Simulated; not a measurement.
# TaN: a line through a two-coordinate scan, part 2 of 2

One line of a two-coordinate grid on TaN (P6_3mc, No. 186; 4 atoms in the cell): strain +e along z and -e/2 along x and y is varied, at strain +e along x and -e along y = 15.0 %.

DFT PBE, scalar-relativistic, plane waves, PAW. The steps go on from the part before.

### 7 Point (15.0 %, 7.5 %)

Contents of input.yaml:

```yaml
crystal:
  lattice:
    - [3.5065409906, 0.0, 0.0]
    - [-1.7532704953, 2.2178537362, 0.0]
    - [0.0, 0.0, 6.5603309571]
  atoms:
    - { symbol: Ta, position: [0.3333333333, 0.6666666667, 0.0304880884] }
    - { symbol: Ta, position: [0.6666666667, 0.3333333333, 0.5304880884] }
    - { symbol: "N", position: [0.3333333333, 0.6666666667, 0.3545119116] }
    - { symbol: "N", position: [0.6666666667, 0.3333333333, 0.8545119116] }
basis:
  ecutwfc: 520.0
kpoints:
  mp_grid: { grid: [15, 15, 8] }
hamiltonian:
  xc: pbe
  pseudopotentials: { kind: paw, paw: { folder: soft_1 } }
scf:
  occupations: { method: gaussian, width: 0.15 }
output:
  forces: true
  stress: true
  eigenvalues: true
```

Command:

```console
$ dft run input.yaml --threads 2 --pin off --max-ram 4096MiB --backend cpu --events-out ev --progress --plain --runs-dir out
```

The log of the run, cut to the lines that bear on the results:

```text
Warning: RAYON_NUM_THREADS=2 ignored (pool sized by the plan → 2); use --threads N
[...]
Pseudopotentials: kind: paw
Pseudopotential: Ta, paw, valence charge 13, recommended cutoff 420 eV (normal), <dir>
Pseudopotential: N, paw, valence charge 5, recommended cutoff 420 eV (normal), <dir>
Functional definition: PBE
[...]
Crystal: 4 atoms, lattice volume = 51.020 Å³
Basis set: ecut = 520 eV, 1371 PW (Γ), exchange–correlation on 54×48×100 points (8 copies of the dense FFT grid, shifted against one another)
Bands: 22, of which v1, the nominal top of the filled ones, is band 18 counted from 1 (17 counted from 0)
Symmetry: 4 space group operations
Space group: Cmc21 (ITA 36), of the structure as read, at distance tolerance 3.7e-5 Å
k-points: 320 of 1800 (time reversal used)
[...]
SCF iter   1: F=—  HF=-20635.430319 eV  |F-HF|=—  |Δ(HF+E_count)|=         —  Δρ=6.66e-2  dr2=2.10e0  ethr=3.10e-3  ⟨swp⟩=4.7  Hψ=27164  notcnv=0
[...]
SCF iter   8: F=-20634.888698 eV  HF=-20634.888698 eV  |F-HF|=5.71e-10  |Δ(HF+E_count)|=   2.47e-8  Δρ=2.58e-6  dr2=3.44e-9  ethr=1.76e-10  ⟨swp⟩=2.0  Hψ=23590  notcnv=0
[...]
SCF converged after 8 iterations
Free energy (F): -20634.888698 eV
[...]
E sigma→0 (E₀):  -20634.880062 eV
Entropy (-TS):   -0.017271 eV (-4.318 meV/atom)
Fermi energy:    16.414476 eV
[...]
--- Forces (eV/Å), atoms counted from 1 ---
  atom   1  Ta     0.00000000    -2.93374791     2.49469891
  atom   2  Ta    -0.00000000     2.93374791     2.49469891
  atom   3  N      0.00000000    -2.85373659    -2.49468780
  atom   4  N     -0.00000000     2.85373659    -2.49468780
[...]
--- Stress (GPa, compression-positive) ---
       -4.415840       0.000000       0.000000
        0.000000      63.676505       0.000000
        0.000000       0.000000     -15.633739
  P = ⅓ Tr σ = 14.5423 GPa (145.423 kbar)
--- Band table (eV; the first three rows and the last of 320) ---
[... band rows left out ...]
[...]
```

It took 47 s on 2 threads of Arm Neoverse N1, shared host; peak memory 0.69 GiB.

That is 663 meV/atom from the zero.

### 8 A run with other settings

input.yaml: that of step 7 with these lines changed.

```diff
@@ -18,6 +18,7 @@
 scf:
-  occupations: { method: gaussian, width: 0.15 }
+  occupations: { method: gaussian, width: 1.0 }
+  max_iter: 100
 output:
   forces: true
+  eigenvalues: true
   stress: true
-  eigenvalues: true
```

Command:

```console
$ dft run input.yaml --threads 2 --pin off --max-ram 4096MiB --backend cpu --events-out ev --progress --plain --runs-dir out
```

The log of the run, cut to the lines that bear on the results:

```text
Warning: RAYON_NUM_THREADS=2 ignored (pool sized by the plan → 2); use --threads N
band count auto-derived: 24 (N_el = 36.0; filled up to band 18; 22 by the electrons, moments and atoms)
[...]
Pseudopotentials: kind: paw
Pseudopotential: Ta, paw, valence charge 13, recommended cutoff 420 eV (normal), <dir>
Pseudopotential: N, paw, valence charge 5, recommended cutoff 420 eV (normal), <dir>
Functional definition: PBE
[...]
Crystal: 4 atoms, lattice volume = 51.020 Å³
Basis set: ecut = 520 eV, 1371 PW (Γ), exchange–correlation on 54×48×100 points (8 copies of the dense FFT grid, shifted against one another)
Bands: 24, of which v1, the nominal top of the filled ones, is band 18 counted from 1 (17 counted from 0)
Symmetry: 4 space group operations
Space group: Cmc21 (ITA 36), of the structure as read, at distance tolerance 3.7e-5 Å
k-points: 320 of 1800 (time reversal used)
[...]
SCF iter   1: F=—  HF=-20635.969959 eV  |F-HF|=—  |Δ(HF+E_count)|=         —  Δρ=6.73e-2  dr2=2.21e0  ethr=3.10e-3  ⟨swp⟩=4.9  Hψ=32322  notcnv=0
[...]
SCF iter   7: F=-20635.400327 eV  HF=-20635.400327 eV  |F-HF|=1.26e-8  |Δ(HF+E_count)|=   8.31e-7  Δρ=1.01e-5  dr2=4.58e-8  ethr=2.78e-10  ⟨swp⟩=6.7  Hψ=35308  notcnv=0
[...]
SCF converged after 7 iterations
Free energy (F): -20635.400327 eV
[...]
E sigma→0 (E₀):  -20634.826684 eV
Entropy (-TS):   -1.147287 eV (-286.822 meV/atom)
Fermi energy:    16.313927 eV
[...]
--- Forces (eV/Å), atoms counted from 1 ---
  atom   1  Ta     0.00000000    -3.03538020     2.24004584
  atom   2  Ta    -0.00000000     3.03538020     2.24004584
  atom   3  N      0.00000000    -2.81048669    -2.24006625
  atom   4  N     -0.00000000     2.81048669    -2.24006625
[...]
--- Stress (GPa, compression-positive) ---
       -2.929061       0.000000       0.000000
        0.000000      63.334567       0.000000
        0.000000       0.000000      -9.280647
  P = ⅓ Tr σ = 17.0416 GPa (170.416 kbar)
--- Band table (eV; the first three rows and the last of 320) ---
[... band rows left out ...]
[...]
```

Wall time 42 s (2 threads of Arm Neoverse N1, shared host); peak memory 0.72 GiB.

### 9 Checking the result

The program finished normally. That alone doesn't make the input a sound one.

Look at the input: scf.occupations.width is 1.0. The width is far wider than usual, so occupations near the Fermi level are blurred and the entropy term grows.

To undo it: set scf.occupations.width to 0.15.

```tsv
run	ending	energy change	pressure (GPa)	gap (eV)	force (eV/Å)	cycles	time
step 7	converged	0	14.5	0.00	3.85	8	47 s
altered	converged	+13.3 meV/atom (σ→0)	17.0	0.00	3.77	7	42 s
```

Changing the smearing moves the energy by +13.3 meV/atom (σ→0 values), and the pressure goes from 14.5 to 17.0 GPa and the largest force goes from 3.85 to 3.77 eV/Å. Cost: 7 SCF cycles against 8.

### 10 Grid point (15.0 %, 15.0 %)

input.yaml: that of step 7 with these lines changed.

```diff
@@ -2,5 +2,5 @@
   lattice:
-    - [3.5065409906, 0.0, 0.0]
-    - [-1.7532704953, 2.2178537362, 0.0]
-    - [0.0, 0.0, 6.5603309571]
+    - [3.3883429797, 0.0, 0.0]
+    - [-1.6941714899, 2.1154912561, 0.0]
+    - [0.0, 0.0, 7.0180284658]
   atoms:
```

Command:

```console
$ dft run input.yaml --threads 2 --pin off --max-ram 4096MiB --backend cpu --events-out ev --progress --plain --runs-dir out
```

The log of the run, cut to the lines that bear on the results:

```text
Warning: RAYON_NUM_THREADS=2 ignored (pool sized by the plan → 2); use --threads N
[...]
Pseudopotentials: kind: paw
Pseudopotential: Ta, paw, valence charge 13, recommended cutoff 420 eV (normal), <dir>
Pseudopotential: N, paw, valence charge 5, recommended cutoff 420 eV (normal), <dir>
Functional definition: PBE
[...]
Crystal: 4 atoms, lattice volume = 50.305 Å³
Basis set: ecut = 520 eV, 1327 PW (Γ), exchange–correlation on 54×48×108 points (8 copies of the dense FFT grid, shifted against one another)
Bands: 22, of which v1, the nominal top of the filled ones, is band 18 counted from 1 (17 counted from 0)
Symmetry: 4 space group operations
Space group: Cmc21 (ITA 36), of the structure as read, at distance tolerance 3.7e-5 Å
k-points: 320 of 1800 (time reversal used)
[...]
SCF iter   1: F=—  HF=-20633.930079 eV  |F-HF|=—  |Δ(HF+E_count)|=         —  Δρ=6.37e-2  dr2=1.83e0  ethr=3.10e-3  ⟨swp⟩=4.9  Hψ=30541  notcnv=0
[...]
SCF iter   8: F=-20633.365512 eV  HF=-20633.365512 eV  |F-HF|=1.39e-9  |Δ(HF+E_count)|=   4.40e-8  Δρ=2.72e-6  dr2=3.47e-9  ethr=1.83e-10  ⟨swp⟩=2.0  Hψ=23763  notcnv=0
[...]
SCF converged after 8 iterations
Free energy (F): -20633.365512 eV
[...]
E sigma→0 (E₀):  -20633.351890 eV
Entropy (-TS):   -0.027244 eV (-6.811 meV/atom)
Fermi energy:    16.311094 eV
[...]
--- Forces (eV/Å), atoms counted from 1 ---
  atom   1  Ta     0.00000000    -2.22211539     2.86856744
  atom   2  Ta    -0.00000000     2.22211539     2.86856744
  atom   3  N      0.00000000    -2.13824808    -2.86856501
  atom   4  N     -0.00000000     2.13824808    -2.86856501
[...]
--- Stress (GPa, compression-positive) ---
       10.601232      -0.000000       0.000000
       -0.000000      75.606229      -0.000000
       -0.000000      -0.000000     -24.339280
  P = ⅓ Tr σ = 20.6227 GPa (206.227 kbar)
--- Band table (eV; the first three rows and the last of 320) ---
[... band rows left out ...]
[...]
```

It took 44 s on 2 threads of Arm Neoverse N1, shared host; peak memory 0.69 GiB.

That is 1044 meV/atom from the zero.

### 11 What came out

The summary covers parts 1 to 2.

```
strain +e along z and -e/2 along x and y (%)  step  energy (meV/atom)  slope (meV/atom per %)  pressure (GPa)  largest force on an atom (eV/Å)
                                       −15.0     3               1082                    −112            52.1                             10.1
                                        −7.5     4                543                     −37            27.1                              4.6
                                         0.0     5                458                      11            15.8                              3.7
                                         7.5     7                663                      41            14.5                              3.9
                                        15.0    10               1044                      59            20.6                              3.6
```

Energies count from the relaxed crystal. Slopes come from the forces (and the stress, where the cell changes), not from differences of energies.

```tsv
run	outcome
step 6, run with hubbard.sites [{species: Ta, l: d, u_eff: 5.0}], hubbard.double_counting amf (against step 5)	-56.6 meV/atom; the pressure goes from 15.8 to 17.0 GPa; the largest force goes from 3.65 to 4.02 eV/Å
step 8, run with occupations.width 1.0 (against step 7)	converged, 7 SCF cycles; not a sound result
```

**Reading.** Of the points computed the energy is lowest at 0.0 %, 458 meV/atom from the zero. A fit to energies and slopes at the lowest point and its two neighbours puts the minimum at −2.03 %, with a curvature of about 5.8 meV/atom per %². Divided by the reference volume, that is a stiffness of about 710 GPa for this pattern of strain, with the ions clamped. The highest point computed, at −15.0 %, lies 624 meV/atom above the lowest. This is one cut through a surface in two coordinates; the map's lowest point lies off it. A rigid map gives upper bounds: relaxing the other coordinates can only lower a point. The runs treat Ta without spin-orbit coupling.
